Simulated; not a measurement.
**Ta4C3 (Pm-3m): single point from an input typed as a dict**

Wanted for Ta4C3 (Pm-3m): a single point from an input typed as a dict.

Computed with an electronic-structure code, driven from Python. Level of theory: DFT PBEsol, plane waves, PAW.

### 1 Starting point

It takes space group Pm-3m (No. 221, cubic). The conventional cell has a = 4.445 Å, b = 4.445 Å, c = 4.445 Å, α = 90.00°, β = 90.00°, γ = 90.00°. Around Ta (site symmetry 4/mmm) lie 4 C at 2.22 Å. Ta (site symmetry m-3m) is surrounded by 6 C at 2.22 Å. C (site symmetry 4/mmm) has 6 Ta at 2.22 Å as nearest neighbours.

No structure file is read: the coordinates are typed or built in the script.

### 2 The code

File deck_ta4c3.py:

```python
'''Single point of Ta4C3 through the engine session.'''

import json
import warnings

import dft


def main() -> None:
    warnings.simplefilter('ignore', dft.DeckWarning)

    settings = {
        'crystal': {
            'lattice': [[4.445281, 0.0, 0.0], [0.0, 4.445281, 0.0], [0.0, 0.0, 4.445281]],
            'atoms': [
                {'symbol': 'Ta', 'position': [0.0, 0.5, 0.5]},
                {'symbol': 'Ta', 'position': [0.5, 0.0, 0.5]},
                {'symbol': 'Ta', 'position': [0.5, 0.5, 0.0]},
                {'symbol': 'Ta', 'position': [0.0, 0.0, 0.0]},
                {'symbol': 'C', 'position': [0.5, 0.0, 0.0]},
                {'symbol': 'C', 'position': [0.0, 0.5, 0.0]},
                {'symbol': 'C', 'position': [0.0, 0.0, 0.5]},
            ],
        },
        'kpoints': {'mp_grid': {'kspacing': 0.3}},
        'hamiltonian': {'xc': 'pbesol'},
        'scf': {
            'occupations': {'method': 'cold', 'width': 0.1},
            'eigensolver': {'kind': 'davidson'},
        },
        'output': {'forces': True, 'stress': True, 'eigenvalues': True},
        'basis': {'precision': 'f64', 'xc_grid': 2},
    }

    planned = dft.Session.from_dict(settings).plan(threads=1, pin='off')
    out = planned.execute()
    report = out.report

    print(f'free energy      {report["free_energy_ev"]:.5f} eV')
    print(f'per atom         {report["free_energy_ev"] / len(out.lattice.sites):.5f} eV')
    print(f'SCF iterations   {report["n_iterations"]}  (converged: {report["converged"]})')

    gap = None if 'band_edges_ev' not in report else report['band_edges_ev'][1] - report['band_edges_ev'][0]
    print('gap on the k mesh:', 'withheld (metal, or smearing too wide to tell)' if gap is None else f'{gap:.3f} eV')
    print('lowest empty less highest filled band, by band count:', round(report['gap_by_band_count_ev'], 3), 'eV')

    keep = ['free_energy_ev', 'energy_sigma0_ev', 'fermi_energy_ev', 'n_iterations', 'converged', 'magnetization_mub', 'n_kpoints']
    with open('ta4c3.json', 'w') as handle:
        json.dump({key: report[key] for key in keep}, handle, indent=1)


if __name__ == '__main__':
    main()
```

### 3 What the engine is handed

The package turns the script's settings into the engine's input:

```yaml
crystal:
  lattice:
    - [4.445281, 0.0, 0.0]
    - [0.0, 4.445281, 0.0]
    - [0.0, 0.0, 4.445281]
  atoms:
    - { symbol: Ta, position: [0.0, 0.5, 0.5] }
    - { symbol: Ta, position: [0.5, 0.0, 0.5] }
    - { symbol: Ta, position: [0.5, 0.5, 0.0] }
    - { symbol: Ta, position: [0.0, 0.0, 0.0] }
    - { symbol: C, position: [0.5, 0.0, 0.0] }
    - { symbol: C, position: [0.0, 0.5, 0.0] }
    - { symbol: C, position: [0.0, 0.0, 0.5] }
kpoints:
  mp_grid:
    kspacing: 0.3
hamiltonian:
  xc: pbesol
scf:
  occupations:
    method: cold
    width: 0.1
  eigensolver:
    kind: davidson
output:
  forces: true
  stress: true
  eigenvalues: true
basis:
  precision: f64
  xc_grid: 2
```

### 4 Launch

Command:

```sh
> python deck_ta4c3.py
```

Output:

```text
free energy      -39969.72192 eV
per atom         -5709.96027 eV
SCF iterations   7  (converged: True)
gap on the k mesh: withheld (metal, or smearing too wide to tell)
lowest empty less highest filled band, by band count: -0.818 eV
```

Run time: 2.9 s. Hardware: 1 thread of Arm Neoverse V2, shared host; peak memory 0.38 GiB.

File ta4c3.json afterwards:

```json
{
 "free_energy_ev": -39969.721916502676,
 "energy_sigma0_ev": -39969.72122222643,
 "fermi_energy_ev": 18.338069847403055,
 "n_iterations": 7,
 "converged": true,
 "magnetization_mub": 0.0,
 "n_kpoints": 10
}
```

### 5 What the engine kept of the run

The report of the run holds:

```csv
item,value
SCF cycles in all,7
k-points solved,10
plane waves,1743
bands,39
valence electrons,64
free energy (eV),-39969.72192
Fermi level (eV),18.338
"lowest empty less highest filled level on the mesh, by band count (eV)",-0.818
pressure (GPa; positive when compressed),-8.52
```

### 6 Outcome

| quantity | value |
| --- | --- |
| free energy | -39969.7219 eV (-5709.9603 eV/atom) |
| gap on the mesh | none |
| pressure | -8.52 GPa |
| largest force | 0.000 eV/Å |

In words: Filled and empty levels meet on the mesh: no gap at this level. The pressure of -8.5 GPa means that the cell would shrink if relaxed at this level. All forces vanish by symmetry. Notes:
- For a metal this k-point mesh is coarse: on a finer one energies can move by several to tens of meV an atom and pressures by half a GPa or more, differences at one mesh by less.
- At these settings the cell as given stands under about -9 GPa, so it isn't at this functional's equilibrium volume.
- The structure comes from a database of computed cells and needn't be a stable or known phase.
- Levels are Kohn-Sham eigenvalues on this mesh, without spin-orbit coupling.
